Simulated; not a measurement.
Write the native input for the program that does the following.

```
Task                : single point
Functional          : PBE
Potentials or basis : built-in PAW
Cutoff              : 420 eV (not typed: the program's choice for these potentials)
k mesh              : 11 × 11 × 11
Occupations         : fermi-dirac, width 0.05 eV
Spin                : no spin polarisation
```

Crystal: AgAu.

```xyz
2
Lattice="1.4576 0.8415 4.7306 -1.4576 0.8415 4.7306 0.0000 -1.6831 4.7306" Properties=species:S:1:pos:R:3 pbc="T T T"
Au   -0.0030   -0.0444    7.1210
Ag    0.0098   -0.0082   -0.0118
```

The cell comes from a database or a generator and needn't be the stable form of this composition.

The cell isn't the ideal one: atoms moved at random, drawn with an rms of 0.05 Å.

These files were run (other wordings do the same):

input.yaml

```yaml
crystal:
  lattice:
    - [1.4575878671, 0.8415387474, 4.7306410783]
    - [-1.4575878671, 0.8415387474, 4.7306410783]
    - [0.0, -1.6830774949, 4.7306410783]
  atoms:
    - { symbol: Au, position: [0.491941, 0.494002, 0.519342] }
    - { symbol: Ag, position: [0.000898, -0.005814, 0.002426] }
hamiltonian:
  xc: pbe
  pseudopotentials: { kind: paw }
kpoints:
  mp_grid: { grid: [11, 11, 11] }
scf:
  occupations: { method: fermi_dirac, width: 0.05 }
output:
  forces: true
  stress: true
  eigenvalues: true
```

Potentials or basis: built-in PAW.

Run with:

```sh
$ dft run input.yaml --threads 2 --pin off --max-ram 5632MiB --backend cpu --events-out ev --progress --plain --runs-dir out
```

It gave:

```json
{"Pressure": "3.2 GPa", "Largest force": "0.259 eV/Å", "Band gap on the k mesh": "none (metal or under the smearing width)"}
```

It took 34 s on 2 threads of Intel(R) Xeon(R) Processor @ 2.50GHz (Skylake/Cascade Lake), on a shared host, peak memory 0.76 GiB.
